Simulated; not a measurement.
**Ti3WC4: further runs on a relaxed guess**

This session takes a relaxed cell of Ti3WC4 and sets out to compute bands, density of states and charges, tighten the relaxation, compute its phonons and get its elastic tensor.

Computed with an electronic-structure code (DFT PBE, scalar-relativistic, plane waves, PAW, unless a step's input says otherwise).

1 further run of the same task is left out (set aside as unsound or not needed). Runs told in other sessions of the task aren't counted.

### 1 The starting structure

It takes space group I4/mmm (No. 139, tetragonal). The conventional cell has a = 4.329 Å, b = 4.329 Å, c = 8.675 Å, α = 90.00°, β = 90.00°, γ = 90.00°. Ti (site symmetry -4m2) is surrounded by 6 C at 2.16 to 2.17 Å. Ti (site symmetry 4/mmm) has 6 C at 2.16 Å in its first shell of neighbours. W (site symmetry 4/mmm) has 6 C at 2.16 to 2.18 Å in its first shell of neighbours. C (site symmetry mmm) is surrounded by 4 Ti at 2.16 to 2.17 Å and 2 W at 2.16 Å. C (site symmetry 4mm) has 5 Ti at 2.16 Å and 1 W at 2.18 Å in its first shell of neighbours.

As a file:

```xyz
8
Lattice="-2.1647 2.1647 4.3374 2.1647 -2.1647 4.3374 2.1647 2.1647 -4.3374" Properties=species:S:1:pos:R:3 pbc="T T T"
Ti    0.0000    2.1647    2.1687
Ti    2.1647    0.0000    2.1687
Ti    0.0000    0.0000    0.0000
W     0.0000    0.0000    4.3374
C     0.0000    2.1647    0.0000
C     2.1647    0.0000    0.0000
C     0.0000    0.0000    2.1574
C     0.0000    0.0000    6.5173
```

It is the end of an earlier relaxation with the same method, from a generated guess; it is a trial structure. At a tolerance of 0.05 Å it has space group I4/mmm (No. 139); it has 10.16 Å³/atom, an uncorrected energy of -0.68 eV/atom over the elements.

### 2 Static run: bands, density of states and charges

Input file input.yaml:

```yaml
crystal:
  lattice:
    - [-2.1646637795, 2.1646637795, 4.3373513726]
    - [2.1646637795, -2.1646637795, 4.3373513726]
    - [2.1646637795, 2.1646637795, -4.3373513726]
  atoms:
    - { symbol: Ti, position: [0.75, 0.25, 0.5] }
    - { symbol: Ti, position: [0.25, 0.75, 0.5] }
    - { symbol: Ti, position: [0.0, 0.0, 0.0] }
    - { symbol: W, position: [0.5, 0.5, 0.0] }
    - { symbol: C, position: [0.5, 0.0, 0.5] }
    - { symbol: C, position: [0.0, 0.5, 0.5] }
    - { symbol: C, position: [0.2487010938, 0.2487010938, 0.0] }
    - { symbol: C, position: [0.7512989062, 0.7512989062, 0.0] }
basis:
  ecutwfc: 420
kpoints:
  mp_grid: { grid: [12, 12, 12] }
  band_path:
    path:
      - [[0.0, 0.0, 0.0], [0.0, 0.0, 0.5], [0.25, 0.25, 0.25], [0.0, 0.5, 0.0], [0.0, 0.0, 0.0], [0.5, 0.5, -0.5], [0.31226897, 0.68773103, -0.31226897]]
      - [[-0.31226897, 0.31226897, 0.31226897], [0.0, 0.0, 0.0]]
      - [[0.0, 0.0, 0.5], [-0.12453794, 0.12453794, 0.5]]
      - [[0.5, 0.5, -0.12453794], [0.5, 0.5, -0.5]]
    npoints: 14
hamiltonian:
  xc: pbe
scf:
  occupations: { method: gaussian, width: 0.1 }
  n_extra_bands: 20
output:
  forces: true
  stress: true
  eigenvalues: true
  populations: true
  dos: { projected: true, de: 0.02, nscf_kmesh: { grid: [15, 15, 15] } }
  bader: true
  write_density: true
  write_potential: true
  elf: true
  volumetric_format: npy
```

On the command line:

```bash
$ dft run input.yaml --threads 1 --pin off --max-ram 2560MiB --backend cpu --events-out ev --progress --plain --runs-dir out
```

The program printed:

```text
Warning: RAYON_NUM_THREADS=1 ignored (pool sized by the plan → 1); use --threads N
scf.n_extra_bands = 20 over 33 filled bands (N_el = 66.0): the run solves 53 bands
Engine: dft, x86_64-unknown-linux-gnu
Pseudopotentials: kind: paw
Pseudopotential: Ti, paw, valence charge 12, recommended cutoff 420 eV (normal), Ti.paw
Pseudopotential: W, paw, valence charge 14, recommended cutoff 420 eV (normal), W.paw
Pseudopotential: C, paw, valence charge 4, recommended cutoff 420 eV (normal), C.paw
Functional definition: PBE
  parameter kappa = 0.804
  parameter beta = 0.06672455060314922
  exchange = pbe_x(kappa = kappa, mu = beta*pi^2/3)
  correlation = pbe_c(beta = beta)
Crystal: 8 atoms, lattice volume = 81.295 Å³
Basis set: ecut = 420 eV, 1591 PW (Γ), exchange–correlation on 72×72×72 points (8 copies of the dense FFT grid, shifted against one another)
Bands: 53, of which v1, the nominal top of the filled ones, is band 33 counted from 1 (32 counted from 0)
Symmetry: 16 space group operations
Space group: I4/mmm (ITA 139), of the structure as read, at distance tolerance 4.3e-5 Å
k-points: 163 of 1728
Non-local potential: Ti, projectors of the file, l = 0: 3, l = 1: 2, l = 2: 3, l = 3: 1
Non-local potential: W, projectors of the file, l = 0: 3, l = 1: 2, l = 2: 2, l = 3: 1
Non-local potential: C, projectors of the file, l = 0: 2, l = 1: 2, l = 2: 1
PAW form: soft (Blöchl's): semilocal exchange-correlation on the pseudo side does not see the compensation charge
PAW one-centre angular grid: Ti, 590 points (default); XC on 64 Gauss nodes
PAW one-centre angular grid: W, 590 points (default); XC on 64 Gauss nodes
PAW one-centre angular grid: C, 110 points (default); XC on 64 Gauss nodes
Initial density: superposition of atomic densities (neutral atoms: chi_scale 0, normalization atom), corrected by the library's trained network
Initial wavefunctions: pseudopotential atomic-orbital guess
Functional: x = pbe(κ = 0.804, μ = 0.2195149727645171), c = pbe(β = 0.06672455060314922)
SCF iter   1: F=—  HF=-18893.035781 eV  |F-HF|=—  |Δ(HF+E_count)|=         —  Δρ=4.78e-3  dr2=3.83e-2  ethr=1.77e-3  ⟨swp⟩=5.2  Hψ=33947  notcnv=0  defer=226
preconditioner: auto → Kerker (q_TF=auto, 2.635 Å⁻¹)  [metal: Δε(μ)=0.007 eV  Ē_g=9.308 eV  σ=0.100 eV  W_gap=0.04  n_scr=30 (ndim 8)  ℏωp=24.0 eV  f_vac=0.000  D(μ)=3.05/eV (n_scr^D=22)]
SCF iter   2: F=—  HF=-18893.032241 eV  |F-HF|=—  |Δ(HF+E_count)|=   3.54e-3  Δρ=2.84e-3  dr2=1.55e-2  ethr=5.81e-5  ⟨swp⟩=1.0  Hψ=9943  notcnv=0  defer=262
SCF iter   3: F=—  HF=-18893.029853 eV  |F-HF|=—  |Δ(HF+E_count)|=   2.39e-3  Δρ=4.11e-4  dr2=2.15e-4  ethr=2.34e-5  ⟨swp⟩=2.0  Hψ=8219  notcnv=0  defer=262
SCF iter   4: F=—  HF=-18893.029808 eV  |F-HF|=—  |Δ(HF+E_count)|=   4.48e-5  Δρ=9.33e-5  dr2=8.82e-6  ethr=3.26e-7  ⟨swp⟩=2.0  Hψ=8708  notcnv=0  defer=262
SCF iter   5: F=—  HF=-18893.029820 eV  |F-HF|=—  |Δ(HF+E_count)|=   1.17e-5  Δρ=1.95e-5  dr2=2.48e-7  ethr=1.34e-8  ⟨swp⟩=2.3  Hψ=10744  notcnv=0  defer=267
SCF iter   6: F=-18893.029820 eV  HF=-18893.029820 eV  |F-HF|=2.77e-9  |Δ(HF+E_count)|=   1.47e-8  Δρ=4.07e-6  dr2=9.38e-9  ethr=1.52e-10  ⟨swp⟩=14.2  Hψ=51503  notcnv=0
SCF 1 converged in 6 iterations: F = -18893.029820 eV  dr2 = 9.38e-9
NSCF: frozen V_eff on 130 k-points
NSCF: frozen V_eff on 288 k-points
SCF converged after 6 iterations
Free energy (F): -18893.029820 eV
Harris-Foulkes:  -18893.029820 eV  (|F-HF|=2.77e-9)
Internal energy: -18893.014264 eV  (E = F + TS)
E sigma→0 (E₀):  -18893.022042 eV
Entropy (-TS):   -0.015556 eV (-1.945 meV/atom)
Fermi energy:    16.968520 eV
--- Per-component energies (eV) ---
  E_band       = -391.292947
  E_kinetic    = 1629.229753
  E_local      = -2971.003458  (includes V_loc(G=0)·N_el)
  E_nonlocal   = 121.789061
  E_hartree    = 1169.350504
  E_xc         = -758.726945
  E_vxc        = -852.660266  (∫ρ·V_xc dr)
  E_paw        = -12097.238762  (= ΣΔE_a)
  E_vpaw       = -657.352417  (= ΣTr[D̂ρ^β])
  E_aug_tail   = 0.000380  (compensation charges beyond the density's cutoff)
  E_ewald      = -5986.414798
  E_smearing   = -0.015556  (= −TS)
  E_closure    = 0.000000  (closes the sum)
  Σ components = -18893.029820   (vs F -18893.029820, Δ=0.00e0)
--- Forces (eV/Å), atoms counted from 1 ---
  atom   1  Ti    -0.00000000     0.00000000     0.00000000
  atom   2  Ti     0.00000000     0.00000000     0.00000000
  atom   3  Ti    -0.00000000     0.00000000     0.00000000
  atom   4  W      0.00000000     0.00000000    -0.00000000
  atom   5  C      0.00000000     0.00000000    -0.00000000
  atom   6  C      0.00000000     0.00000000    -0.00000000
  atom   7  C      0.00000000     0.00000000     0.00082967
  atom   8  C     -0.00000000     0.00000000    -0.00082967
  max |Σ_I F_I| component: 1.13e-17 eV/Å
--- Stress (GPa, compression-positive) ---
       -0.013520       0.000000       0.000000
        0.000000      -0.013520       0.000000
        0.000000       0.000000      -0.006469
  P = ⅓ Tr σ = -0.0112 GPa (-0.112 kbar)
--- Band table (eV; the first three rows and the last of 163) ---
  k-point 0: bands = ["-57.9272", "-40.1467", "-40.0359", "-39.9986", "-22.2061", "-22.2061", "-22.1717", "-16.5605", "-16.4744", "-16.4744", "-16.4331", "-16.4331", "-16.3536", "-16.2482", "-16.1946", "-16.1946", "3.2921", "5.6074", "5.8191", "6.7710", "12.5481", "12.5481", "12.6823", "12.7316", "12.9042", "12.9042", "13.3322", "13.7090", "16.0085", "16.0085", "16.5220", "16.5220", "16.6732", "17.6785", "17.7137", "17.7137", "17.7696", "17.8349", "18.9624", "18.9624", "18.9815", "18.9815", "19.0444", "19.8889", "19.9232", "19.9232", "19.9766", "21.3562", "21.5135", "21.5533", "22.1286", "22.8959", "25.9579"]
  k-point 1: bands = ["-57.9272", "-40.1458", "-40.0352", "-40.0002", "-22.2067", "-22.2058", "-22.1716", "-16.5622", "-16.4847", "-16.4760", "-16.4320", "-16.4160", "-16.3439", "-16.2492", "-16.2137", "-16.1929", "3.4068", "5.6845", "5.8859", "6.8092", "12.1481", "12.2278", "12.5136", "12.7477", "12.8755", "13.0933", "13.5308", "13.5761", "15.5354", "16.0988", "16.1402", "16.2444", "16.5599", "16.5637", "17.3954", "18.0010", "18.5825", "18.8661", "18.8807", "18.9038", "18.9303", "19.1337", "19.5768", "19.8710", "19.9674", "19.9681", "20.0602", "21.6196", "21.7454", "21.7524", "22.3468", "22.9738", "26.1818"]
  k-point 2: bands = ["-57.9272", "-40.1434", "-40.0331", "-40.0048", "-22.2084", "-22.2054", "-22.1713", "-16.5677", "-16.5075", "-16.4794", "-16.4268", "-16.3689", "-16.3227", "-16.2654", "-16.2527", "-16.1883", "3.7403", "5.9005", "6.0755", "6.9147", "11.4856", "11.4912", "12.4620", "12.7616", "12.8870", "12.8961", "13.0970", "13.7621", "14.6832", "15.1998", "15.4608", "15.5913", "16.5243", "16.7057", "17.6777", "18.4952", "18.8321", "18.8376", "18.8413", "18.8593", "19.3322", "19.7178", "20.0147", "20.0854", "20.1424", "20.5946", "20.6967", "21.9938", "22.2379", "22.3583", "22.9494", "23.3871", "26.7654"]
  k-point 162: bands = ["-57.9272", "-40.1346", "-40.0484", "-39.9986", "-22.2070", "-22.2070", "-22.1675", "-16.5390", "-16.5390", "-16.4204", "-16.4094", "-16.3503", "-16.3503", "-16.3449", "-16.2100", "-16.2100", "4.4678", "5.2844", "5.3565", "5.8653", "12.0080", "12.6391", "12.7002", "12.7002", "13.6806", "13.6806", "14.2811", "15.5736", "15.5736", "15.6358", "15.6358", "15.7591", "15.8712", "16.0401", "16.0401", "16.1860", "18.0997", "18.6300", "18.9781", "19.0549", "19.8836", "19.9099", "19.9099", "19.9417", "19.9417", "19.9727", "20.2105", "20.2105", "22.2377", "22.3274", "22.8495", "22.9204", "26.5301"]
--- Löwdin populations: 8 sites ---
  site symbol       q [e]
     0     Ti     11.1915
     1     Ti     11.1915
     2     Ti     11.1855
     3      W     13.0176
     4      C      4.7863
     5      C      4.7863
     6      C      4.8139
     7      C      4.8139
  spilling = 0.003237 (of n_electrons = 66.000000)
--- Bader charges: 8 sites ---
  site symbol  charge [e]  shift [e]
     0     Ti      1.6801     0.0008
     1     Ti      1.6801     0.0008
     2     Ti      1.6913     0.0007
     3      W      1.7073     0.0034
     4      C     -1.6748     0.0017
     5      C     -1.6748     0.0017
     6      C     -1.7045     0.0012
     7      C     -1.7046     0.0012
  estimated error of the sums over rays = 1.1e-3 e
```

Run time: 3.8 min. Hardware: 1 thread of AMD EPYC (Zen 3), shared host; peak memory 1 GiB.

Per atom:

```tsv
atom	Löwdin electrons	Bader charge (e)	Bader volume (Å³)
Ti1	11.19	+1.68	8.0
Ti2	11.19	+1.68	8.0
Ti3	11.19	+1.69	7.9
W4	13.02	+1.71	11.6
C5	4.79	-1.67	11.2
C6	4.79	-1.67	11.2
C7	4.81	-1.70	11.7
C8	4.81	-1.70	11.7
```

The Löwdin counts miss 0.21 of the 66 electrons, which the atomic orbitals do not span, so they are no charges.

bands.tsv at the labelled points (eV, zero at the Fermi level; the bands nearest the Fermi level):

```
point  band 30  band 31  band 32  band 33  band 34  band 35  band 36  band 37
    Γ    -0.96    -0.45    -0.45    -0.29     0.71     0.74     0.74     0.80
    X    -3.53    -3.44    -3.19     1.01     1.52     2.15     2.15     2.31
    P    -3.61    -3.40    -3.40     1.57     1.57     1.90     1.92     2.01
    N    -2.93    -2.67    -2.56    -0.17     0.38     1.62     1.79     1.82
    Γ    -0.96    -0.45    -0.45    -0.29     0.71     0.74     0.74     0.80
    M    -1.33    -1.33    -1.21    -1.10    -0.93    -0.93    -0.78     1.13
    S    -3.06    -2.24    -1.36    -1.35     0.72     0.98     1.16     1.65
   S0    -3.06    -2.24    -1.36    -1.35     0.72     0.98     1.16     1.65
    Γ    -0.96    -0.45    -0.45    -0.29     0.71     0.74     0.74     0.80
    X    -3.53    -3.44    -3.19     1.01     1.52     2.15     2.15     2.31
    R    -3.33    -3.31    -3.03     0.63     1.10     1.58     1.94     2.10
    G    -3.33    -3.31    -3.03     0.63     1.10     1.58     1.94     2.10
    M    -1.33    -1.33    -1.21    -1.10    -0.93    -0.93    -0.78     1.13
```

Counts of states by energy window (eV from the Fermi level), total and by projection:

```
from  to  total  Ti 3d  W 5d  C 2p
  -8  -7   0.13   0.03  0.01  0.07
  -7  -6   1.68   0.29  0.31  0.80
  -6  -5   3.61   0.52  0.81  1.82
  -5  -4   5.53   1.00  1.12  2.99
  -4  -3   7.63   2.79  0.95  3.63
  -3  -2   3.82   1.55  0.22  1.95
  -2  -1   1.64   0.54  0.15  0.90
  -1   0   1.98   0.81  0.39  0.72
   0   1   3.03   1.71  0.61  0.60
   1   2   5.32   3.46  0.99  0.70
   2   3   8.56   6.29  0.98  1.02
   3   4   7.67   4.48  1.00  1.84
   4   5   3.28   1.62  0.25  0.93
   5   6   3.91   1.79  0.28  1.03
```

A further 40 or so states lie below the table's range.

Axes a, b and c in the maps are those of this run's conventional cell (a, b, c = 4.329, 4.329, 8.675 Å).

Density in a lattice plane of the grid's cell (edges 4.33 and 8.67 Å, at 0.000 of the third edge), which holds Ti and W and C.

Ten even steps from ' ' (0.23 e/Å³) to '@' (10.13 e/Å³):
```
**--        ..        --
                        
                        
....      --**--      ..
....    ..##@@##..    ..
....      --**--      ..
                        
..                      
==--..    ......    ..--
--++::    ......    ::++
==--..    ......    ..--
..                      
                        
....      --**--      ..
....    ..##@@##..    ..
....      --**--      ..
                        
                        
**--        ..        --
@@##..    ......    ..##
```
Columns run along the first of these edges and rows up along the second, over one cell in 12 and 20 even steps from the bottom left corner. Atoms in the plane (fractional): Ti at (0.50, 0.75), Ti at (0.50, 0.25), Ti at (0.00, 0.00), W at (0.00, 0.50), C at (0.50, 0.50), C at (0.50, 0.00), C at (0.00, 0.25), C at (0.00, 0.75).

ELF in the same plane.

Ten even steps from '0' (0.00) to '9' (0.76):
```
684399799348
421367876312
886312421368
799438783499
059465056495
799338783399
776312421367
542367876324
795499799459
067496069476
795499799459
542367876324
776312421367
799338783399
059465056495
799438783499
886312421368
421367876312
684399799348
056495059465
```
Columns run along the first of these edges and rows up along the second, over one cell in 12 and 20 even steps from the bottom left corner. Atoms in the plane (fractional): Ti at (0.50, 0.75), Ti at (0.50, 0.25), Ti at (0.00, 0.00), W at (0.00, 0.50), C at (0.50, 0.50), C at (0.50, 0.00), C at (0.00, 0.25), C at (0.00, 0.75).

Both are smooth fields of the valence electrons: close to the nuclei they are not physical.

Outside the cores ELF peaks at 0.81 in the shell around C, 0.7 Å from C.

(Continued in part 2 of 4.)
